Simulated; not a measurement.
# Li3Hg: response to strain

Li3Hg is deformed so: zz strain of -1 %. What stress and forces result, by LAPW, PAW and all-electron datasets made for the crystal?

Computed with an electronic-structure code (DFT LDA, scalar-relativistic, unless a step's input says otherwise).

## (1) Starting point

It takes space group Fm-3m (No. 225, cubic). The conventional cell has a = 6.561 Å, b = 6.561 Å, c = 6.561 Å, α = 90.00°, β = 90.00°, γ = 90.00°. Li (site symmetry -43m) is surrounded by 4 Li at 2.84 Å and 4 Hg at 2.84 Å. Li (site symmetry m-3m) is surrounded by 8 Li at 2.84 Å. Hg (site symmetry m-3m) has 8 Li at 2.84 Å in its first shell of neighbours.

As a file:

```
CELL_PARAMETERS angstrom
0.00000 3.28050 3.28050
3.28050 0.00000 3.28050
3.28050 3.28050 0.00000
ATOMIC_POSITIONS crystal
Li 0.25000 0.25000 0.25000
Li 0.75000 0.75000 0.75000
Li 0.50000 0.50000 0.50000
Hg 0.00000 0.00000 0.00000
```

Atoms are numbered in the order of the input: Li1, Li2, Li3, Hg4.

## (2) After the deformation

Space group Fm-3m before, I4/mmm after.

## (3) All-electron LAPW

input.yaml

```yaml
crystal:
  lattice:
    - [0.0, 3.2805, 3.247695]
    - [3.2805, 0.0, 3.247695]
    - [3.2805, 3.2805, 0.0]
  atoms:
    - { symbol: Li, position: [0.25, 0.25, 0.25] }
    - { symbol: Li, position: [0.75, 0.75, 0.75] }
    - { symbol: Li, position: [0.5, 0.5, 0.5] }
    - { symbol: Hg, position: [0.0, 0.0, 0.0] }
kpoints:
  mp_grid: { grid: [10, 10, 10] }
  band_path:
    path:
      - [0.0, 0.0, 0.0]
      - [0.0, 0.5, 0.5]
      - [0.25, 0.75, 0.5]
      - [0.0, 0.5, 0.0]
      - [0.0, 0.0, 0.0]
      - [0.5, 0.5, 0.0]
      - [0.3775380063, 0.6224619937, 0.0]
      - [-0.3775380063, 0.3775380063, 0.0]
      - [0.0, 0.0, 0.0]
    npoints: 5
scf:
  occupations: { method: fermi_dirac, width: 0.08 }
hamiltonian:
  xc: lda
  pseudopotentials: { kind: all_electron, lapw: { basis_error: 0.0005 } }
output:
  forces: true
  stress: true
  eigenvalues: true
```

The run is started by

```bash
> dft run input.yaml --threads 1 --pin off --max-ram 4096MiB --backend cpu --events-out ev --progress --plain --runs-dir out
```

The program printed, cut to the lines that bear on the results:

```text
LAPW: plane waves up to 6.867 Å⁻¹, error target 5.0e-4 eV per atom; small_component_spin mean_spin; Li in spheres of 1.123 Å, 3 of its electrons in bands, Dirac shells []; Hg in spheres of 1.709 Å, 34 of its electrons in bands, Dirac shells []
[...]
Pseudopotentials: kind: all_electron
Pseudopotential: Li, LAPW, valence charge 3, Koelling and Harmon's equation, gaussian nucleus
Pseudopotential: Hg, LAPW, valence charge 34, Koelling and Harmon's equation, gaussian nucleus
Functional definition: SPW92
[...]
Crystal: 4 atoms, lattice volume = 69.901 Å³
Basis set: ecut = 179.64280478052282 eV, 363 PW (Γ), exchange–correlation at level 2
Bands: 26, of which v1, the nominal top of the filled ones, is band 22 counted from 1 (21 counted from 0)
Symmetry: 16 space group operations
Space group: I4/mmm (ITA 139), of the structure as read, at distance tolerance 4.1e-5 Å
k-points: 102 of 1000
[...]
SCF iter   1: F=—  HF=-534145.861038 eV  |F-HF|=—  |Δ(HF+E_count)|=         —  Δρ=1.22e-2  dr2=1.94e-1  ethr=4.50e-4  ⟨swp⟩=2.4  Hψ=17314  notcnv=0
[...]
SCF iter   9: F=-534145.291807 eV  HF=-534145.291807 eV  |F-HF|=1.65e-8  |Δ(HF+E_count)|=   3.33e-7  Δρ=3.63e-6  dr2=2.02e-8  ethr=3.28e-10  ⟨swp⟩=2.8  Hψ=7773  notcnv=0
[...]
NSCF: frozen V_eff on 41 k-points
SCF converged after 9 iterations
Free energy (F): -534145.291807 eV
[...]
E sigma→0 (E₀):  -534145.273837 eV
Entropy (-TS):   -0.035939 eV (-8.985 meV/atom)
Fermi energy:    7.091164 eV
[...]
--- Forces (eV/Å), atoms counted from 1 ---
  atom   1  Li     0.00000000     0.00000000    -0.00000000
  atom   2  Li    -0.00000000     0.00000000     0.00000000
  atom   3  Li     0.00000000    -0.00000000    -0.00000000
  atom   4  Hg    -0.00000000     0.00000000     0.00000000
[...]
--- Stress (GPa, compression-positive) ---
       -2.736498      -0.000000       0.000000
       -0.000000      -2.736498       0.000000
        0.000000       0.000000      -2.696685
  P = ⅓ Tr σ = -2.7232 GPa (-27.232 kbar)
--- Band table (eV; the first three rows and the last of 102) ---
  k-point 0: bands = ["-108.3037", "-86.3858", "-86.3842", "-86.3842", "-86.3840", "-86.3831", "-86.3828", "-86.3828", "-56.5799", "-56.5794", "-56.5794", "-38.4518", "-38.0408", "-38.0317", "-0.0896", "-0.0896", "-0.0866", "0.0789", "0.0805", "0.6185", "10.2156", "10.2599", "10.2599", [...]
[...]
```

Wall time 17 s (1 thread of Intel Xeon 6975P-C (Granite Rapids), shared host); peak memory 0.5 GiB.

Read from it: pressure -2.72 GPa; no gap.

## (4) Frozen-core PAW

input.yaml

```yaml
crystal:
  lattice:
    - [0.0, 3.2805, 3.247695]
    - [3.2805, 0.0, 3.247695]
    - [3.2805, 3.2805, 0.0]
  atoms:
    - { symbol: Li, position: [0.25, 0.25, 0.25] }
    - { symbol: Li, position: [0.75, 0.75, 0.75] }
    - { symbol: Li, position: [0.5, 0.5, 0.5] }
    - { symbol: Hg, position: [0.0, 0.0, 0.0] }
kpoints:
  mp_grid: { grid: [10, 10, 10] }
scf:
  occupations: { method: fermi_dirac, width: 0.08 }
hamiltonian:
  xc: lda
  pseudopotentials: { kind: paw }
output:
  forces: true
  stress: true
  eigenvalues: true
  efg: { contact_densities: true }
```

The run is started by

```bash
> dft run input.yaml --threads 1 --pin off --max-ram 4096MiB --backend cpu --events-out ev --progress --plain --runs-dir out
```

The program printed, cut to the lines that bear on the results:

```text
Hg: output.efg is read without spin–orbit coupling, which moves field gradients at and beside such atoms by some per cent and up to a factor of two; PAW files take it under magnetization.noncollinear and magnetization.spin_orbit
[...]
Pseudopotentials: kind: paw
Pseudopotential: Li, paw, valence charge 3, recommended cutoff 420 eV (normal)
Pseudopotential: Hg, paw, valence charge 20, recommended cutoff 420 eV (normal)
Functional definition: SPW92
[...]
Crystal: 4 atoms, lattice volume = 69.901 Å³
Basis set: ecut = 420 eV, 1379 PW (Γ)
Bands: 19, of which v1, the nominal top of the filled ones, is band 15 counted from 1 (14 counted from 0)
Symmetry: 16 space group operations
Space group: I4/mmm (ITA 139), of the structure as read, at distance tolerance 4.1e-5 Å
k-points: 102 of 1000
[...]
  P = ⅓ Tr σ = -2.7357 GPa (-27.357 kbar)
--- PAW observables at the nuclei: V_zz in 10²¹ V/m², potentials from the cell's mean, atoms counted from 1 ---
  atom   1  Li V_zz =    +0.003705   η = 0.0000   by run symmetry: allowed
            electrostatic potential = -166.838076 V   contact ρ = 91.577806 e/Å³
  atom   2  Li V_zz =    +0.003705   η = 0.0000   by run symmetry: allowed
            electrostatic potential = -166.838076 V   contact ρ = 91.577806 e/Å³
  atom   3  Li V_zz =    -0.004107   η = 0.0000   by run symmetry: allowed
            electrostatic potential = -166.378833 V   contact ρ = 91.548520 e/Å³
  atom   4  Hg V_zz =    +0.160034   η = 0.0000   by run symmetry: allowed
            electrostatic potential = -16784.783492 V   contact ρ = 14075690.731351 e/Å³
--- Band table (eV; the first three rows and the last of 102) ---
  k-point 0: bands = ["-109.3006", "-57.5589", "-57.5583", "-57.5583", "-39.3824", "-38.9737", "-38.9646", "-1.0526", "-1.0526", "-1.0496", "-0.8841", "-0.8825", "-0.3440", "9.2527", "9.2970", "9.2970", "10.7048", "10.7575", "10.7575"]
[...]
```

Run time: 4 s. Hardware: 1 thread of Intel Xeon 6975P-C (Granite Rapids), shared host; peak memory 0.49 GiB.

Read from it: pressure -2.74 GPa; no gap; Vzz Li1 0 (by symmetry or below 0.004), Li3 0.00 (η = 0.00), Hg4 0.16 (η = 0.00) (10²¹ V/m²).

## (5) All-electron PAW on datasets made for the crystal

input.yaml: that of step 4 with these lines changed.

```diff
@@ -16,3 +16,3 @@
   xc: lda
-  pseudopotentials: { kind: paw }
+  pseudopotentials: { kind: all_electron, datasets: crystal }
 output:
```

The run is started by

```bash
> dft run input.yaml --threads 1 --pin off --max-ram 4096MiB --backend cpu --events-out ev --progress --plain --runs-dir out
```

The program printed, cut to the lines that bear on the results:

```text
[...]
Hg: output.efg is read without spin–orbit coupling, which moves field gradients at and beside such atoms by some per cent and up to a factor of two; PAW files take it under magnetization.noncollinear and magnetization.spin_orbit
[...]
Pseudopotentials: kind: all_electron
Pseudopotential: Li, paw, valence charge 1, recommended cutoff 260 eV (normal), Koelling and Harmon's equation, gaussian nucleus
Pseudopotential: Hg, paw, valence charge 12, recommended cutoff 260 eV (normal), Koelling and Harmon's equation, gaussian nucleus
Functional definition: SPW92
[...]
Crystal: 4 atoms, lattice volume = 69.901 Å³
Basis set: ecut = 260 eV, 645 PW (Γ)
Bands: 12, of which v1, the nominal top of the filled ones, is band 8 counted from 1 (7 counted from 0)
Symmetry: 16 space group operations
Space group: I4/mmm (ITA 139), of the structure as read, at distance tolerance 4.1e-5 Å
[...]
       -0.000000      -2.738340       0.000000
        0.000000       0.000000      -2.698523
  P = ⅓ Tr σ = -2.7251 GPa (-27.251 kbar)
--- PAW observables at the nuclei: V_zz in 10²¹ V/m², potentials from the cell's mean, atoms counted from 1 ---
  atom   1  Li V_zz =    +0.001468   η = 0.0000   by run symmetry: allowed
            electrostatic potential = -166.485895 V   contact ρ = 91.584514 e/Å³
  atom   2  Li V_zz =    +0.001468   η = 0.0000   by run symmetry: allowed
            electrostatic potential = -166.485895 V   contact ρ = 91.584514 e/Å³
  atom   3  Li V_zz =    -0.003162   η = 0.0000   by run symmetry: allowed
            electrostatic potential = -166.024344 V   contact ρ = 91.554886 e/Å³
  atom   4  Hg V_zz =    +0.164605   η = 0.0000   by run symmetry: allowed
            electrostatic potential = -16778.078951 V   contact ρ = 14066453.591579 e/Å³
--- Band table (eV; the first three rows and the last of 102) ---
  k-point 0: bands = ["-0.0898", "-0.0898", "-0.0868", "0.0786", "0.0802", "0.6184", "10.2156", "10.2599", "10.2599", "11.6702"]
[...]
```

Wall time 6.8 s (1 thread of Intel Xeon 6975P-C (Granite Rapids), shared host); peak memory 0.55 GiB.

Result: pressure -2.73 GPa; no gap; Vzz Li1 0 (by symmetry or below 0.004), Li3 0 (by symmetry or below 0.004), Hg4 0.16 (η = 0.00) (10²¹ V/m²).

## (6) Side by side

Stress (GPa, compression positive):

```
          method     xx     yy     zz    yz    xz    xy
            LAPW  -2.74  -2.74  -2.70  0.00  0.00  0.00
             PAW  -2.75  -2.75  -2.71  0.00  0.00  0.00
crystal datasets  -2.74  -2.74  -2.70  0.00  0.00  0.00
```

| method | pressure (GPa) | Vzz Li3 (10²¹ V/m²) | Vzz Hg4 (10²¹ V/m²) | SCF cycles, by the record's count |
| --- | --- | --- | --- | --- |
| LAPW | -2.72 | – | – | 9 |
| PAW | -2.74 | 0.00 | 0.16 | 6 |
| crystal datasets | -2.73 | 0.00 | 0.16 | 8 |

## (7) Outcome

```
                                 quantity                                              value
                                 pressure  LAPW -2.72, PAW -2.74, crystal datasets -2.73 GPa
largest shear or deviatoric stress (LAPW)                                           0.03 GPa
```

The largest part of the stress beyond the pressure is 0.03 GPa in size, in the zz component; the atoms are carried along and not relaxed. No run of the undeformed cell stands beside it, so pressure and stress hold what the given cell had before the change, as far as its symmetry allows. PAW: stress within 0.02 GPa of LAPW. Crystal datasets: stress within 0.01 GPa of LAPW. Spin-orbit coupling is left out, though the cell holds Hg; in elements this heavy it can shift bands and gaps by tenths of an eV.
